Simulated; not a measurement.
# GaH4+ (singlet): correlated methods under varied settings at scale of all distances = 2.358

Aim: run GaH4+ (singlet) at one geometry under a spread of methods and options, and see what each costs and gives.

Method: the settings change from run to run; program: unnamed code, Gaussian basis.

13 further runs of the same task are left out: 6 for a known fault of the program, 7 that didn't finish.

### 1 What is computed

The geometry derives from a PBE0/def2-TZVP stationary point (not a proven minimum). All distances are scaled together. No spin-orbit coupling is included. The filled d shell of Ga may be among the frozen orbitals whatever the setting's name suggests; the logs give the count.

5 atoms, charge 1, spin multiplicity 1.

Atoms are counted from 1 here; the program's logs count them from 0.

No contacts short enough for the rule that draws bonds.

### 2 CCSD on RHF/cc-pVDZ

File in.yaml:

```yaml
crystal:
  periodic: [false, false, false]
  atoms:
    - {symbol: Ga, position_ang: [0.000000, 0.000000, -0.130147]}
    - {symbol: H, position_ang: [0.000000, 3.585747, -0.466683]}
    - {symbol: H, position_ang: [0.000000, 0.901987, 4.968047]}
    - {symbol: H, position_ang: [0.000000, -3.585747, -0.466683]}
    - {symbol: H, position_ang: [0.000000, -0.901987, 4.968047]}
basis:
  gaussian: {orbitals: cc-pVDZ}
total_charge: 1
magnetization: {spin_polarized: false}
correlation: {method: ccsd, electrons: outside_noble_gas}
scf: {omitted_lower_state_checks: [cluster_reference]}
```

The run is started by

```
$ dft run in.yaml --threads 1 --pin off --events-out ev --progress --plain --max-ram 2393MiB
```

Log:

```text
Functional definition: HF
  name "HF"
  cite "Fock, Z. Phys. 61, 126 (1930) doi:10.1007/BF01340294"
  parent pbe
  exchange = exact_x
  correlation = 0
these checks for a lower state are left out or cut short: cluster_reference
494 factors; integrals over basis functions are off by at most 1.2e-3 eV
mean field evaluation 1: about -52373.8931 eV, gradient 3.3e0 eV
mean field evaluation 2: about -52373.8985 eV, gradient 3.3e0 eV
mean field evaluation 4: about -52374.0741 eV, gradient 4.2e-1 eV
mean field evaluation 8: about -52374.0792 eV, gradient 1.7e-3 eV
mean field evaluation 16: about -52373.3280 eV, gradient 1.2e-5 eV
mean field -52374.07921304 eV, -1924.7119106533 hartree, gradient 2.4e-6 eV, S^2 0.000000; 3 other end points of the search recorded, 0 dependent functions left out; unrestricted orbitals would lower it
14 core orbitals not correlated: weight in the atoms' cores, before any rotation towards them, 1.000 or more for the frozen orbitals, at most 0.000 for the correlated occupied ones
reference -52374.07921304 eV, -1924.7119106533 hartree; 3, 3 occupied and 30, 30 virtual orbitals, 494 factors
second order -8.08817710 eV of doubles, -0.00000000 eV of singles
cycle   1  -3.78655537 eV  change    -1.5e0 eV  update   1.8e-1
cycle   2  -4.93361342 eV  change    -1.1e0 eV  update   1.6e-1
cycle   3  -5.85498408 eV  change   -9.2e-1 eV  update   1.4e-1
cycle   4  -6.60221979 eV  change   -7.5e-1 eV  update   1.2e-1
cycle   5  -7.20464978 eV  change   -6.0e-1 eV  update   1.0e-1
cycle   6  -7.68506457 eV  change   -4.8e-1 eV  update   8.6e-2
cycle   7  -8.06370749 eV  change   -3.8e-1 eV  update   6.9e-2
cycle   8  -8.35891494 eV  change   -3.0e-1 eV  update   5.5e-2
cycle   9  -9.37426623 eV  change    -1.0e0 eV  update   4.3e-2
cycle  10  -9.23196482 eV  change    1.4e-1 eV  update   6.3e-3
cycle  11  -9.27030231 eV  change   -3.8e-2 eV  update   3.8e-3
cycle  12  -9.30412058 eV  change   -3.4e-2 eV  update   2.1e-3
cycle  13  -9.30222284 eV  change    1.9e-3 eV  update   7.3e-4
cycle  14  -9.30268163 eV  change   -4.6e-4 eV  update   4.9e-4
cycle  15  -9.30360215 eV  change   -9.2e-4 eV  update   3.6e-4
cycle  16  -9.30566202 eV  change   -2.1e-3 eV  update   2.4e-4
cycle  17  -9.30715562 eV  change   -1.5e-3 eV  update   9.0e-5
cycle  18  -9.30693938 eV  change    2.2e-4 eV  update   1.6e-5
cycle  19  -9.30693992 eV  change   -5.4e-7 eV  update   3.7e-6
cycle  20  -9.30693849 eV  change    1.4e-6 eV  update   1.8e-6
cycle  21  -9.30693861 eV  change   -1.1e-7 eV  update   8.9e-7
WARN: these amplitudes may be one of several solutions (largest doubles amplitude 1.05, level shift 13.67 eV)
Total energy: -52383.38615165 eV, -1925.0539343387 hartree
Checks for a lower state left out: cluster_reference
```

Run time: 0.54 s. Hardware: 1 thread of Arm Neoverse V2, shared host.

From the report: correlation -9.3069 eV; T1 0.127; largest double amplitude 1.05. The report flags that the cluster equations may have other roots.

### 3 NEVPT2(2,6)/STO-3G

Edit in.yaml of step 2 so:

```diff
@@ -9,6 +9,6 @@
 basis:
-  gaussian: {orbitals: cc-pVDZ}
+  gaussian: {orbitals: STO-3G}
 total_charge: 1
-magnetization: {spin_polarized: false}
-correlation: {method: ccsd, electrons: outside_noble_gas}
-scf: {omitted_lower_state_checks: [cluster_reference]}
+hamiltonian: {pseudopotentials: {relativity: none}}
+correlation: {method: sc_nevpt2, electrons: outside_noble_gas, active_space: {window: {electrons: 2, orbitals: 6}, states: [{multiplicity: 1, weights: [1, 0.5, 0.5, 0.5]}, {multiplicity: 3, weights: [1]}]}}
+accuracy: high
```

Launched as before.

Log:

```text
Functional definition: HF
  name "HF"
  cite "Fock, Z. Phys. 61, 126 (1930) doi:10.1007/BF01340294"
  parent pbe
  exchange = exact_x
  correlation = 0
246 factors; integrals over basis functions are off by at most 2.1e-8 eV
mean field evaluation 1: about -51757.2796 eV, gradient 3.0e0 eV
mean field evaluation 2: about -51757.2710 eV, gradient 3.0e0 eV
mean field evaluation 4: about -51757.6895 eV, gradient 5.2e-1 eV
mean field evaluation 8: about -51757.6947 eV, gradient 3.6e-2 eV
mean field evaluation 16: about -51758.0157 eV, gradient 8.3e-2 eV
mean field evaluation 32: about -51757.6163 eV, gradient 3.6e0 eV
mean field evaluation 64: about -51757.0315 eV, gradient 1.4e0 eV
mean field evaluation 96: about -51758.0181 eV, gradient 3.8e-4 eV
mean field evaluation 128: about -51758.0185 eV, gradient 1.6e-2 eV
mean field evaluation 160: about -51757.0933 eV, gradient 3.3e-2 eV
mean field evaluation 192: about -51757.0933 eV, gradient 7.3e-3 eV
mean field evaluation 224: about -51757.0902 eV, gradient 2.1e-1 eV
mean field evaluation 256: about -51758.0187 eV, gradient 1.6e-3 eV
mean field evaluation 288: about -51758.0186 eV, gradient 1.5e-2 eV
mean field evaluation 320: about -51756.9614 eV, gradient 1.2e1 eV
mean field evaluation 352: about -51758.0181 eV, gradient 3.7e-5 eV
mean field evaluation 384: about -51756.2039 eV, gradient 6.4e0 eV
mean field evaluation 416: about -51757.0933 eV, gradient 5.1e-2 eV
mean field -51758.01873946 eV, -1902.0721058301 hartree, gradient 2.5e-8 eV, S^2 0.000000; 17 other end points of the search recorded, 0 dependent functions left out; unrestricted orbitals would lower it
reference -51758.01873946 eV, -1902.0721058301 hartree; 17, 17 occupied and 5, 5 virtual orbitals, 246 factors
state -51766.52403730 eV, -1902.3846697605 hartree
state -51757.97285206 eV, -1902.0704194990 hartree
state -51757.87985594 eV, -1902.0670019548 hartree
state -51757.56280756 eV, -1902.0553506416 hartree
state -51766.52403730 eV, -1902.3846697605 hartree; corrected -51768.07241830 eV, -1902.4415717127 hartree
state -51757.97285206 eV, -1902.0704194990 hartree; corrected -51759.47344969 eV, -1902.1255654449 hartree
state -51757.87985594 eV, -1902.0670019548 hartree; corrected -51759.35693577 eV, -1902.1212836375 hartree
state -51757.56280756 eV, -1902.0553506416 hartree; corrected -51759.11471908 eV, -1902.1123823382 hartree
state -51766.52357076 eV, -1902.3846526156 hartree
state -51766.52357076 eV, -1902.3846526156 hartree; corrected -51768.07190836 eV, -1902.4415529729 hartree
state -51761.60708327 eV, -1902.2039750327 hartree
state -51755.35681018 eV, -1901.9742817331 hartree
state -51752.59244742 eV, -1901.8726932755 hartree
state -51752.49299206 eV, -1901.8690383585 hartree
state -51761.60708327 eV, -1902.2039750327 hartree; corrected -51765.67716052 eV, -1902.3535476130 hartree
state -51755.35681018 eV, -1901.9742817331 hartree; corrected -51759.39689872 eV, -1902.1227522488 hartree
state -51752.59244742 eV, -1901.8726932755 hartree; corrected -51759.02463904 eV, -1902.1090719576 hartree
state -51752.49299206 eV, -1901.8690383585 hartree; corrected -51757.13513156 eV, -1902.0396338387 hartree
state -51760.38621416 eV, -1902.1591089206 hartree
state -51760.38621416 eV, -1902.1591089206 hartree; corrected -51764.45723251 eV, -1902.3087160854 hartree
state -51766.52403730 eV, -1902.3846697605 hartree; corrected -51768.07241830 eV, -1902.4415717127 hartree
state -51757.97285206 eV, -1902.0704194990 hartree; corrected -51759.47344969 eV, -1902.1255654449 hartree
state -51757.87985594 eV, -1902.0670019548 hartree; corrected -51759.35693577 eV, -1902.1212836375 hartree
state -51757.56280756 eV, -1902.0553506416 hartree; corrected -51759.11471908 eV, -1902.1123823382 hartree
state -51766.52357076 eV, -1902.3846526156 hartree; corrected -51768.07190836 eV, -1902.4415529729 hartree
Total energy: -51764.31910827 eV, -1902.3036401131 hartree
```

Run time: 4.4 s. Hardware: 1 thread of Arm Neoverse V2, shared host.

From the report: 26 determinants; active occupations (of the averaged states) 0.86, 0.72, 0.28, 0.14, 0.00, 0.00.

### 4 CISD/cc-pVDZ

File in.yaml:

```yaml
crystal:
  periodic: [false, false, false]
  atoms:
    - {symbol: Ga, position_ang: [0.000000, 0.000000, -0.130147]}
    - {symbol: H, position_ang: [0.000000, 3.585747, -0.466683]}
    - {symbol: H, position_ang: [0.000000, 0.901987, 4.968047]}
    - {symbol: H, position_ang: [0.000000, -3.585747, -0.466683]}
    - {symbol: H, position_ang: [0.000000, -0.901987, 4.968047]}
basis:
  gaussian: {orbitals: cc-pVDZ}
total_charge: 1
correlation: {active_space: {ras: {orbitals: [8, 0, 30], electrons: 16, max_holes: 2, max_particles: 2}, fixed_orbitals: true}}
output: {forces: true}
```

Launched as before.

Log:

```text
Functional definition: HF
  name "HF"
  cite "Fock, Z. Phys. 61, 126 (1930) doi:10.1007/BF01340294"
  parent pbe
  exchange = exact_x
  correlation = 0
494 factors; integrals over basis functions are off by at most 1.2e-3 eV
mean field evaluation 1: about -52373.8931 eV, gradient 3.3e0 eV
mean field evaluation 2: about -52373.8985 eV, gradient 3.3e0 eV
mean field evaluation 4: about -52374.0741 eV, gradient 4.2e-1 eV
mean field evaluation 8: about -52374.0792 eV, gradient 1.7e-3 eV
mean field evaluation 16: about -52373.3280 eV, gradient 1.2e-5 eV
mean field -52374.07921304 eV, -1924.7119106533 hartree, gradient 2.4e-6 eV, S^2 0.000000; 3 other end points of the search recorded, 0 dependent functions left out
reference -52374.07921304 eV, -1924.7119106533 hartree; 17, 17 occupied and 30, 30 virtual orbitals, 494 factors
state -52381.56437753 eV, -1924.9869853746 hartree
the calculation of the forces begins
Total energy: -52381.56437753 eV, -1924.9869853746 hartree
Atom 0 at     0.000000     0.000000    -0.130147 Å, force    -0.000000    -0.000000     0.019413 eV/Å
Atom 1 at     0.000000     3.585747    -0.466683 Å, force    -0.000000    -0.045905     0.002346 eV/Å
Atom 2 at     0.000000     0.901987     4.968047 Å, force     0.000000    -3.632164    -0.012052 eV/Å
Atom 3 at     0.000000    -3.585747    -0.466683 Å, force    -0.000000     0.045905     0.002346 eV/Å
Atom 4 at     0.000000    -0.901987     4.968047 Å, force    -0.000000     3.632164    -0.012052 eV/Å
Dipole moment:    -0.000000     0.000000    -0.254544 e Å
```

Wall time 2.3 s (1 thread of Arm Neoverse V2, shared host).

From the report: 21,631 determinants.

### 5 BCCD on RHF/6-31G*

Edit in.yaml of step 4 so:

```diff
@@ -9,5 +9,5 @@
 basis:
-  gaussian: {orbitals: cc-pVDZ}
+  gaussian: {orbitals: "6-31G*", fitting: {mean_field: def2-universal-jkfit}}
 total_charge: 1
-correlation: {active_space: {ras: {orbitals: [8, 0, 30], electrons: 16, max_holes: 2, max_particles: 2}, fixed_orbitals: true}}
-output: {forces: true}
+magnetization: {spin_polarized: false}
+correlation: {method: bccd, electrons: outside_noble_gas, diis_vectors: 12}
```

Launched as before.

Log:

```text
Functional definition: HF
  name "HF"
  cite "Fock, Z. Phys. 61, 126 (1930) doi:10.1007/BF01340294"
  parent pbe
  exchange = exact_x
  correlation = 0
338 factors; integrals over basis functions are off by at most 1.9e-1 eV
mean field evaluation 1: about -52366.9887 eV, gradient 4.0e0 eV
mean field evaluation 2: about -52367.1440 eV, gradient 1.7e0 eV
mean field evaluation 4: about -52367.1694 eV, gradient 3.2e-1 eV
mean field evaluation 8: about -52366.9888 eV, gradient 4.0e0 eV
mean field evaluation 16: about -52367.1716 eV, gradient 1.4e-6 eV
mean field -52367.17157425 eV, -1924.4580596098 hartree, gradient 1.4e-6 eV, S^2 0.000000; 3 other end points of the search recorded, 0 dependent functions left out; unrestricted orbitals would lower it
mean field evaluation 32: about -52371.5678 eV, gradient 8.0e0 eV
determinant -52367.17157425 eV, -1924.4580596098 hartree, with singles and doubles -52374.32414835 eV, -1924.7209118599 hartree
determinant -52366.31840489 eV, -1924.4267062141 hartree, with singles and doubles -52374.52578651 eV, -1924.7283219257 hartree
determinant -52367.17157425 eV, -1924.4580596098 hartree, with singles and doubles -52376.47167554 eV, -1924.7998320283 hartree
determinant -52366.31840489 eV, -1924.4267062141 hartree, with singles and doubles -52376.49406102 eV, -1924.8006546798 hartree
mean field evaluation 64: about -52374.7382 eV, gradient 4.2e0 eV
mean field evaluation 96: about -52374.9492 eV, gradient 1.9e-3 eV
unrestricted determinant -52374.94917374 eV, -1924.7438811192 hartree, S^2 1.8301
14 core orbitals not correlated: weight in the atoms' cores, before any rotation towards them, 1.000 or more for the frozen orbitals, at most 0.000 for the correlated occupied ones
reference -52367.17157425 eV, -1924.4580596098 hartree; 3, 3 occupied and 26, 26 virtual orbitals, 338 factors
second order -7.81085085 eV of doubles, -0.00000000 eV of singles
cycle   1  -10.05449468 eV  change   -7.5e-1 eV  update   9.0e-2
cycle   2  -9.53812848 eV  change    5.2e-1 eV  update   4.1e-2
cycle   3  -9.32765265 eV  change    2.1e-1 eV  update   1.3e-2
cycle   4  -9.31054469 eV  change    1.7e-2 eV  update   4.5e-3
cycle   5  -9.31916425 eV  change   -8.6e-3 eV  update   2.2e-3
cycle   6  -9.31333647 eV  change    5.8e-3 eV  update   1.6e-3
cycle   7  -9.31681851 eV  change   -3.5e-3 eV  update   8.7e-4
cycle   8  -9.31503915 eV  change    1.8e-3 eV  update   2.8e-4
cycle   9  -9.31629563 eV  change   -1.3e-3 eV  update   8.5e-5
cycle  10  -9.31593711 eV  change    3.6e-4 eV  update   3.4e-5
cycle  11  -9.31601098 eV  change   -7.4e-5 eV  update   1.2e-5
cycle  12  -9.31609322 eV  change   -8.2e-5 eV  update   4.8e-6
cycle  13  -9.31605532 eV  change    3.8e-5 eV  update   2.7e-6
cycle  14  -9.31606880 eV  change   -1.3e-5 eV  update   1.8e-6
cycle  15  -9.31607770 eV  change   -8.9e-6 eV  update   1.5e-6
cycle  16  -9.31607072 eV  change    7.0e-6 eV  update   1.3e-6
cycle  17  -9.31607268 eV  change   -2.0e-6 eV  update   8.6e-7
cycle  18  -9.31607267 eV  change    6.1e-9 eV  update   4.4e-7
WARN: these amplitudes may be one of several solutions (largest doubles amplitude 0.97, level shift 13.84 eV)
Total energy: -52376.48764692 eV, -1924.8004189657 hartree
```

It took 1.6 s on 1 thread of Arm Neoverse V2, shared host.

From the report: correlation -9.3161 eV; largest double amplitude 0.97. The report flags that the cluster equations may have other roots.

### 6 BCCD/cc-pVDZ

Edit in.yaml of step 5 so:

```diff
@@ -9,5 +9,7 @@
 basis:
-  gaussian: {orbitals: "6-31G*", fitting: {mean_field: def2-universal-jkfit}}
+  gaussian: {orbitals: cc-pVDZ}
 total_charge: 1
 magnetization: {spin_polarized: false}
-correlation: {method: bccd, electrons: outside_noble_gas, diis_vectors: 12}
+hamiltonian: {xc: {name: r2SCAN}}
+correlation: {method: bccd, electrons: valence}
+output: {forces: true}
```

The command is unchanged.

Log:

```text
Functional definition: r2SCAN
  name "r2SCAN"
  cite "Furness, Kaplan, Ning, Perdew & Sun, J. Phys. Chem. Lett. 11, 8208 (2020) doi:10.1021/acs.jpclett.0c02405"
  cite "Furness, Kaplan, Ning, Perdew & Sun, J. Phys. Chem. Lett. 11, 9248 (2020) doi:10.1021/acs.jpclett.0c03077"
  parent r2scan
  parameter k0 = 0.174
  parameter k1 = 0.065
  parameter a1 = 4.9479
  exchange = r2scan_x(k0 = k0, k1 = k1, a1 = a1)
  correlation = r2scan_c
494 factors; integrals over basis functions are off by at most 1.2e-3 eV
mean field evaluation 1: about -52421.5280 eV, gradient 5.1e0 eV
mean field evaluation 2: about -52421.5238 eV, gradient 5.1e0 eV
mean field evaluation 4: about -52421.4817 eV, gradient 4.6e0 eV
mean field evaluation 8: about -52395.9351 eV, gradient 2.3e1 eV
mean field evaluation 16: about -52421.6905 eV, gradient 3.0e-2 eV
mean field evaluation 32: about -52421.1197 eV, gradient 3.1e0 eV
mean field evaluation 64: about -52394.0202 eV, gradient 1.5e1 eV
mean field -52421.69059836 eV, -1926.4615967916 hartree, gradient 2.1e-6 eV, S^2 0.000000; 6 other end points of the search recorded, 0 dependent functions left out; unrestricted orbitals would lower it
unrestricted determinant -52381.77603238 eV, -1924.9947635470 hartree, S^2 1.8273
9 core orbitals not correlated: weight in the atoms' cores, before any rotation towards them, 1.000 or more for the frozen orbitals, at most 0.000 for the correlated occupied ones
reference -52373.29890980 eV, -1924.6832350382 hartree; 8, 8 occupied and 30, 30 virtual orbitals, 494 factors
second order -11.23279043 eV of doubles, -0.63024995 eV of singles
cycle   1  -4.96876886 eV  change    -1.7e0 eV  update   1.7e-1
cycle   2  -6.19737935 eV  change    -1.2e0 eV  update   1.5e-1
cycle   3  -7.17326136 eV  change   -9.8e-1 eV  update   1.3e-1
cycle   4  -7.96237669 eV  change   -7.9e-1 eV  update   1.1e-1
cycle   5  -8.59408959 eV  change   -6.3e-1 eV  update   9.1e-2
cycle   6  -9.08911036 eV  change   -5.0e-1 eV  update   7.3e-2
cycle   7  -9.46792123 eV  change   -3.8e-1 eV  update   5.7e-2
cycle   8  -10.63882094 eV  change    -1.2e0 eV  update   4.4e-2
cycle   9  -10.14547781 eV  change    4.9e-1 eV  update   1.2e-2
cycle  10  -10.39887905 eV  change   -2.5e-1 eV  update   1.6e-2
cycle  11  -10.54810012 eV  change   -1.5e-1 eV  update   5.3e-3
cycle  12  -10.51743023 eV  change    3.1e-2 eV  update   2.3e-3
cycle  13  -10.49421278 eV  change    2.3e-2 eV  update   9.3e-4
cycle  14  -10.50355015 eV  change   -9.3e-3 eV  update   1.3e-3
cycle  15  -10.51061436 eV  change   -7.1e-3 eV  update   8.3e-4
cycle  16  -10.51769368 eV  change   -7.1e-3 eV  update   4.1e-4
cycle  17  -10.51786095 eV  change   -1.7e-4 eV  update   4.3e-5
cycle  18  -10.51798002 eV  change   -1.2e-4 eV  update   2.3e-5
cycle  19  -10.51796230 eV  change    1.8e-5 eV  update   1.5e-5
cycle  20  -10.51797593 eV  change   -1.4e-5 eV  update   9.9e-6
cycle  21  -10.51799675 eV  change   -2.1e-5 eV  update   9.0e-6
cycle  22  -10.51799116 eV  change    5.6e-6 eV  update   7.8e-6
cycle  23  -10.51801277 eV  change   -2.2e-5 eV  update   6.4e-6
cycle  24  -10.51799370 eV  change    1.9e-5 eV  update   4.5e-6
cycle  25  -10.51795806 eV  change    3.6e-5 eV  update   3.2e-6
cycle  26  -10.51797104 eV  change   -1.3e-5 eV  update   1.3e-6
cycle  27  -10.51797317 eV  change   -2.1e-6 eV  update   7.0e-7
cycle  28  -10.51797855 eV  change   -5.4e-6 eV  update   4.5e-7
cycle  29  -10.51797723 eV  change    1.3e-6 eV  update   3.0e-7
cycle  30  -10.51797735 eV  change   -1.2e-7 eV  update   1.9e-7
cycle  31  -10.51797502 eV  change    2.3e-6 eV  update   3.3e-7
cycle  32  -10.51797248 eV  change    2.5e-6 eV  update   2.2e-7
cycle  33  -10.51797144 eV  change    1.0e-6 eV  update   7.0e-8
WARN: these amplitudes may be one of several solutions (largest doubles amplitude 0.97, level shift 15.79 eV)
the calculation of the forces begins
Total energy: -52383.81688124 eV, -1925.0697633594 hartree
Atom 0 at     0.000000     0.000000    -0.130147 Å, force    -0.000000    -0.000000     0.014084 eV/Å
Atom 1 at     0.000000     3.585747    -0.466683 Å, force    -0.000000     0.000456    -0.000033 eV/Å
Atom 2 at     0.000000     0.901987     4.968047 Å, force     0.000000    -2.134407    -0.007009 eV/Å
Atom 3 at     0.000000    -3.585747    -0.466683 Å, force     0.000000    -0.000456    -0.000033 eV/Å
Atom 4 at     0.000000    -0.901987     4.968047 Å, force    -0.000000     2.134407    -0.007009 eV/Å
Dipole moment:    -0.000000    -0.000000    -0.265225 e Å
```

Wall time 8 s (1 thread of Arm Neoverse V2, shared host).

From the report: correlation -10.5180 eV; largest double amplitude 0.97. The report flags that the cluster equations may have other roots.

(Part 1 of 2 ends here.)
